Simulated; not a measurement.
**C₂H₄BClO: a short trajectory**

What does C₂H₄BClO do in its first 60 fs with a Langevin thermostat, with the temperature set to 500 K?

Method: BLYP/def2-SVP with D3(BJ) dispersion; program: unnamed code, Gaussian basis.

## 1. Structure used throughout

An earlier PBE0-D4 in a triple-zeta def2 set relaxation fixed the geometry.

9 atoms, charge 0, spin multiplicity 1.

Atoms are counted from 1 here; the program's logs count them from 0.

Bond lengths: B1–C2 1.554 Å, B1–Cl3 1.946 Å, B1–H6 1.196 Å, B1–H7 1.195 Å, C2–C4 1.442 Å, C2–O5 1.287 Å, C4–O5 1.481 Å, C4–H8 1.084 Å, C4–H9 1.082 Å. Angles: C2–B1–Cl3 80.8°, C2–B1–H6 114.3°, C2–B1–H7 114.4°, Cl3–B1–H6 109.9°, Cl3–B1–H7 110.8°, H6–B1–H7 119.8°, B1–C2–C4 154.9°, B1–C2–O5 139.4°, C4–C2–O5 65.4°, C2–C4–O5 52.2°, C2–C4–H8 119.7°, C2–C4–H9 119.5°, O5–C4–H8 113.8°, O5–C4–H9 113.6°, H8–C4–H9 118.7°, C2–O5–C4 62.4°.

## 2. The run

Input file in.yaml:

```yaml
crystal:
  periodic: [false, false, false]
  atoms:
    - {symbol: B, position_ang: [0.331860, 0.120635, -1.412801]}
    - {symbol: C, position_ang: [-0.063436, 0.273336, 0.081985]}
    - {symbol: Cl, position_ang: [1.679638, -1.032711, -0.613887]}
    - {symbol: C, position_ang: [-0.627038, -0.164543, 1.335297]}
    - {symbol: O, position_ang: [0.132142, 1.078259, 1.066393]}
    - {symbol: H, position_ang: [-0.433162, -0.533717, -2.059163]}
    - {symbol: H, position_ang: [0.834646, 1.093268, -1.892689]}
    - {symbol: H, position_ang: [-1.679269, -0.000278, 1.536594]}
    - {symbol: H, position_ang: [-0.086882, -0.880550, 1.941272]}
basis:
  gaussian: {orbitals: def2-SVP}
hamiltonian: {xc: {name: BLYP}, dispersion: d3bj}
md: {timestep: 2 fs, n_steps: 30, ensemble: nvt_langevin, temperature: 500, initial_velocities: maxwell_boltzmann, friction: 0.01, seed: 967}
```

On the command line:

```bash
> dft run in.yaml --threads 2 --pin off --events-out ev --progress --plain --max-ram 4352MiB
```

Log:

```text
Functional definition: BLYP
  name "BLYP"
  cite "Becke, Phys. Rev. A 38, 3098 (1988) doi:10.1103/PhysRevA.38.3098"
  cite "Lee, Yang & Parr, Phys. Rev. B 37, 785 (1988) doi:10.1103/PhysRevB.37.785"
  parameter beta = 0.0042
  parameter a = 0.04918
  parameter b = 0.132
  parameter c = 0.2533
  parameter d = 0.349
  exchange = b88_x(beta = beta)
  correlation = lyp_c(a = a, b = b, c = c, d = d)
1040 factors; their error is unknown
mean field evaluation 1: about -17368.1427 eV, gradient 4.4e1 eV
mean field evaluation 2: about -17363.1013 eV, gradient 6.1e1 eV
mean field evaluation 4: about -17373.6791 eV, gradient 9.0e0 eV
mean field evaluation 8: about -17373.8312 eV, gradient 2.4e-1 eV
mean field evaluation 16: about -17373.7800 eV, gradient 3.5e-4 eV
mean field -17373.77998141 eV, -638.4746379456 hartree, gradient 1.7e-5 eV, S^2 0.000000; 0 other end points of the search recorded, 0 dependent functions left out
the calculation of the forces begins
reference -17373.78029936 eV, -638.4746496302 hartree; 23, 23 occupied and 71, 71 virtual orbitals, 1040 factors
md step     0: t =     0.00 fs  T =   444.4 K  F+E_penalty+E_count = -17374.16967297 eV  E_kin = 0.517040 eV  (29 SCF iters)
these checks for a lower state are left out or cut short: starts, cluster_reference, orbital_swaps, neighbouring_geometries, increment
1040 factors; their error is unknown
mean field -17373.72419576 eV, -638.4725878610 hartree, gradient 2.2e-5 eV, S^2 0.000000; 0 other end points of the search recorded, 0 dependent functions left out
the calculation of the forces begins
reference -17373.72451410 eV, -638.4725995596 hartree; 23, 23 occupied and 71, 71 virtual orbitals, 1040 factors
md step     1: t =     2.00 fs  T =   415.5 K  F+E_penalty+E_count = -17374.11367348 eV  E_kin = 0.483378 eV  (31 SCF iters, 5 dispersion substeps)
these checks for a lower state are left out or cut short: starts, cluster_reference, orbital_swaps, neighbouring_geometries, increment
1040 factors; their error is unknown
mean field evaluation 32: about -17373.6957 eV, gradient 2.5e-5 eV
mean field -17373.69574926 eV, -638.4715424713 hartree, gradient 2.5e-5 eV, S^2 0.000000; 0 other end points of the search recorded, 0 dependent functions left out
the calculation of the forces begins
reference -17373.69606937 eV, -638.4715542351 hartree; 23, 23 occupied and 71, 71 virtual orbitals, 1040 factors
md step     2: t =     4.00 fs  T =   360.2 K  F+E_penalty+E_count = -17374.08449335 eV  E_kin = 0.419026 eV  (31 SCF iters, 5 dispersion substeps)
[... from here on, the SCF cycles and remarks between the steps are left out ...]
md step     3: t =     6.00 fs  T =   313.3 K  F+E_penalty+E_count = -17374.03376533 eV  E_kin = 0.364507 eV  (31 SCF iters, 5 dispersion substeps)
md step     4: t =     8.00 fs  T =   229.0 K  F+E_penalty+E_count = -17373.96944140 eV  E_kin = 0.266394 eV  (31 SCF iters, 5 dispersion substeps)
md step     5: t =    10.00 fs  T =   243.6 K  F+E_penalty+E_count = -17374.01661383 eV  E_kin = 0.283398 eV  (32 SCF iters, 5 dispersion substeps)
md step     6: t =    12.00 fs  T =   250.8 K  F+E_penalty+E_count = -17374.01193432 eV  E_kin = 0.291804 eV  (32 SCF iters, 5 dispersion substeps)
md step     7: t =    14.00 fs  T =   242.6 K  F+E_penalty+E_count = -17374.02058004 eV  E_kin = 0.282272 eV  (32 SCF iters, 5 dispersion substeps)
md step     8: t =    16.00 fs  T =   358.4 K  F+E_penalty+E_count = -17374.08549758 eV  E_kin = 0.416991 eV  (32 SCF iters, 5 dispersion substeps)
md step     9: t =    18.00 fs  T =   325.1 K  F+E_penalty+E_count = -17373.99779916 eV  E_kin = 0.378224 eV  (32 SCF iters, 5 dispersion substeps)
md step    10: t =    20.00 fs  T =   250.1 K  F+E_penalty+E_count = -17373.95332392 eV  E_kin = 0.290962 eV  (33 SCF iters, 5 dispersion substeps)
md step    11: t =    22.00 fs  T =   221.8 K  F+E_penalty+E_count = -17373.91250466 eV  E_kin = 0.258007 eV  (33 SCF iters, 5 dispersion substeps)
md step    12: t =    24.00 fs  T =   191.9 K  F+E_penalty+E_count = -17373.93995071 eV  E_kin = 0.223210 eV  (33 SCF iters, 5 dispersion substeps)
md step    13: t =    26.00 fs  T =   179.3 K  F+E_penalty+E_count = -17373.89480568 eV  E_kin = 0.208541 eV  (31 SCF iters, 5 dispersion substeps)
md step    14: t =    28.00 fs  T =   206.5 K  F+E_penalty+E_count = -17373.88292222 eV  E_kin = 0.240222 eV  (32 SCF iters, 5 dispersion substeps)
md step    15: t =    30.00 fs  T =   314.9 K  F+E_penalty+E_count = -17374.03176236 eV  E_kin = 0.366324 eV  (31 SCF iters, 5 dispersion substeps)
md step    16: t =    32.00 fs  T =   319.7 K  F+E_penalty+E_count = -17373.96919020 eV  E_kin = 0.371975 eV  (31 SCF iters, 5 dispersion substeps)
md step    17: t =    34.00 fs  T =   270.9 K  F+E_penalty+E_count = -17373.90530600 eV  E_kin = 0.315206 eV  (33 SCF iters, 5 dispersion substeps)
md step    18: t =    36.00 fs  T =   293.1 K  F+E_penalty+E_count = -17373.93170331 eV  E_kin = 0.340935 eV  (30 SCF iters, 5 dispersion substeps)
md step    19: t =    38.00 fs  T =   213.2 K  F+E_penalty+E_count = -17373.83217877 eV  E_kin = 0.248073 eV  (32 SCF iters, 5 dispersion substeps)
md step    20: t =    40.00 fs  T =   231.6 K  F+E_penalty+E_count = -17373.86295681 eV  E_kin = 0.269418 eV  (33 SCF iters, 5 dispersion substeps)
md step    21: t =    42.00 fs  T =   312.3 K  F+E_penalty+E_count = -17373.92005278 eV  E_kin = 0.363363 eV  (32 SCF iters, 5 dispersion substeps)
md step    22: t =    44.00 fs  T =   334.4 K  F+E_penalty+E_count = -17373.95481430 eV  E_kin = 0.389005 eV  (32 SCF iters, 5 dispersion substeps)
md step    23: t =    46.00 fs  T =   337.2 K  F+E_penalty+E_count = -17373.96873236 eV  E_kin = 0.392333 eV  (32 SCF iters, 5 dispersion substeps)
md step    24: t =    48.00 fs  T =   343.4 K  F+E_penalty+E_count = -17373.95901763 eV  E_kin = 0.399433 eV  (32 SCF iters, 5 dispersion substeps)
md step    25: t =    50.00 fs  T =   496.5 K  F+E_penalty+E_count = -17374.10208774 eV  E_kin = 0.577587 eV  (33 SCF iters, 5 dispersion substeps)
md step    26: t =    52.00 fs  T =   442.0 K  F+E_penalty+E_count = -17374.02141698 eV  E_kin = 0.514237 eV  (32 SCF iters, 5 dispersion substeps)
md step    27: t =    54.00 fs  T =   327.8 K  F+E_penalty+E_count = -17373.90514738 eV  E_kin = 0.381318 eV  (33 SCF iters, 5 dispersion substeps)
md step    28: t =    56.00 fs  T =   374.9 K  F+E_penalty+E_count = -17373.96900484 eV  E_kin = 0.436187 eV  (33 SCF iters, 5 dispersion substeps)
md step    29: t =    58.00 fs  T =   296.8 K  F+E_penalty+E_count = -17373.91365712 eV  E_kin = 0.345256 eV  (33 SCF iters, 5 dispersion substeps)
these checks for a lower state are left out or cut short: starts, cluster_reference, orbital_swaps, neighbouring_geometries, increment
1040 factors; their error is unknown
mean field -17373.56356175 eV, -638.4666846698 hartree, gradient 1.1e-5 eV, S^2 0.000000; 0 other end points of the search recorded, 0 dependent functions left out
the calculation of the forces begins
reference -17373.56388821 eV, -638.4666966670 hartree; 23, 23 occupied and 71, 71 virtual orbitals, 1040 factors
1040 factors; their error is unknown
mean field evaluation 256: about -17373.5967 eV, gradient 2.7e0 eV
mean field -17373.56356175 eV, -638.4666846698 hartree, gradient 1.9e-5 eV, S^2 0.000000; 1 other end points of the search recorded, 0 dependent functions left out
the calculation of the forces begins
reference -17373.56388821 eV, -638.4666966670 hartree; 23, 23 occupied and 71, 71 virtual orbitals, 1040 factors
md step    30: t =    60.00 fs  T =   314.0 K  F+E_penalty+E_count = -17373.95728413 eV  E_kin = 0.365330 eV  (31 SCF iters, 5 dispersion substeps)
Total energy: -17373.95761059 eV, -638.4811656979 hartree
Atom 0 at     0.412498     0.066015    -1.462772 Å, force    -0.973372     0.870033    -0.705275 eV/Å
Atom 1 at    -0.027696     0.469734     0.005145 Å, force    -0.723464    -0.409404     0.801480 eV/Å
Atom 2 at     1.680333    -1.108943    -0.538656 Å, force    -0.048294    -0.346471    -0.354451 eV/Å
Atom 3 at    -0.586395     0.110694     1.368453 Å, force     0.395565    -0.204187    -0.959690 eV/Å
Atom 4 at     0.303778     1.305848     0.925583 Å, force    -0.268733     0.171886     0.742256 eV/Å
Atom 5 at    -0.605382    -0.415190    -2.077479 Å, force     1.168997    -0.063905     0.479613 eV/Å
Atom 6 at     0.998750     1.002504    -2.059037 Å, force    -0.246252    -0.641036     0.383717 eV/Å
Atom 7 at    -1.622054     0.319572     1.774522 Å, force     0.887659     0.206754    -0.656397 eV/Å
Atom 8 at     0.012650    -0.700495     1.831361 Å, force    -0.192107     0.416330     0.268748 eV/Å
Dipole moment:    -0.474154     0.060741     0.725843 e Å
```

Run time: 39 s. Hardware: 2 threads of Arm Neoverse V2, shared host.

## 3. The trajectory

Every 2 steps, with energies from the start:

| time (fs) | T (K) | potential (meV) | B1–Cl3 (Å) |
| --- | --- | --- | --- |
| 0.0 | 444 | 0.0 | 1.946 |
| 4.0 | 360 | 85.2 | 2.019 |
| 8.0 | 229 | 200.2 | 2.092 |
| 12.0 | 251 | 157.7 | 2.145 |
| 16.0 | 358 | 84.2 | 2.174 |
| 20.0 | 250 | 216.3 | 2.178 |
| 24.0 | 192 | 229.7 | 2.177 |
| 28.0 | 206 | 286.8 | 2.176 |
| 32.0 | 320 | 200.5 | 2.171 |
| 36.0 | 293 | 238.0 | 2.160 |
| 40.0 | 232 | 306.7 | 2.147 |
| 44.0 | 334 | 214.9 | 2.120 |
| 48.0 | 343 | 210.7 | 2.084 |
| 52.0 | 442 | 148.3 | 2.046 |
| 56.0 | 375 | 200.7 | 2.001 |
| 60.0 | 314 | 212.4 | 1.960 |

Positions (Å) and forces (eV/Å) at 60.0 fs:

```xyz
9

B     0.412    0.066   -1.463   -0.973    0.870   -0.705
C    -0.028    0.470    0.005   -0.723   -0.409    0.801
Cl    1.680   -1.109   -0.539   -0.048   -0.346   -0.354
C    -0.586    0.111    1.368    0.396   -0.204   -0.960
O     0.304    1.306    0.926   -0.269    0.172    0.742
H    -0.605   -0.415   -2.077    1.169   -0.064    0.480
H     0.999    1.003   -2.059   -0.246   -0.641    0.384
H    -1.622    0.320    1.775    0.888    0.207   -0.656
H     0.013   -0.700    1.831   -0.192    0.416    0.269
```

## 4. Summary of results

```
                         quantity                          value
                           length             30 steps of 2.0 fs
temperature, first and last frame                     444, 314 K
         temperature, second half  mean 326 K, from 213 to 496 K
           swing of the potential                        337 meV
                  range of B1–Cl3               1.946 to 2.178 Å
```

In words: From 444 K at the start the temperature swings between 179 and 496 K: with 9 atoms it has no steady value yet; starting near a minimum, about half of the kinetic energy flows into the potential. The first value differs from the one set because the log counts other degrees of freedom than the draw of velocities did. B1–Cl3 swings most, by 0.23 Å; no bond breaks. A run of 60 fs gives no averages.
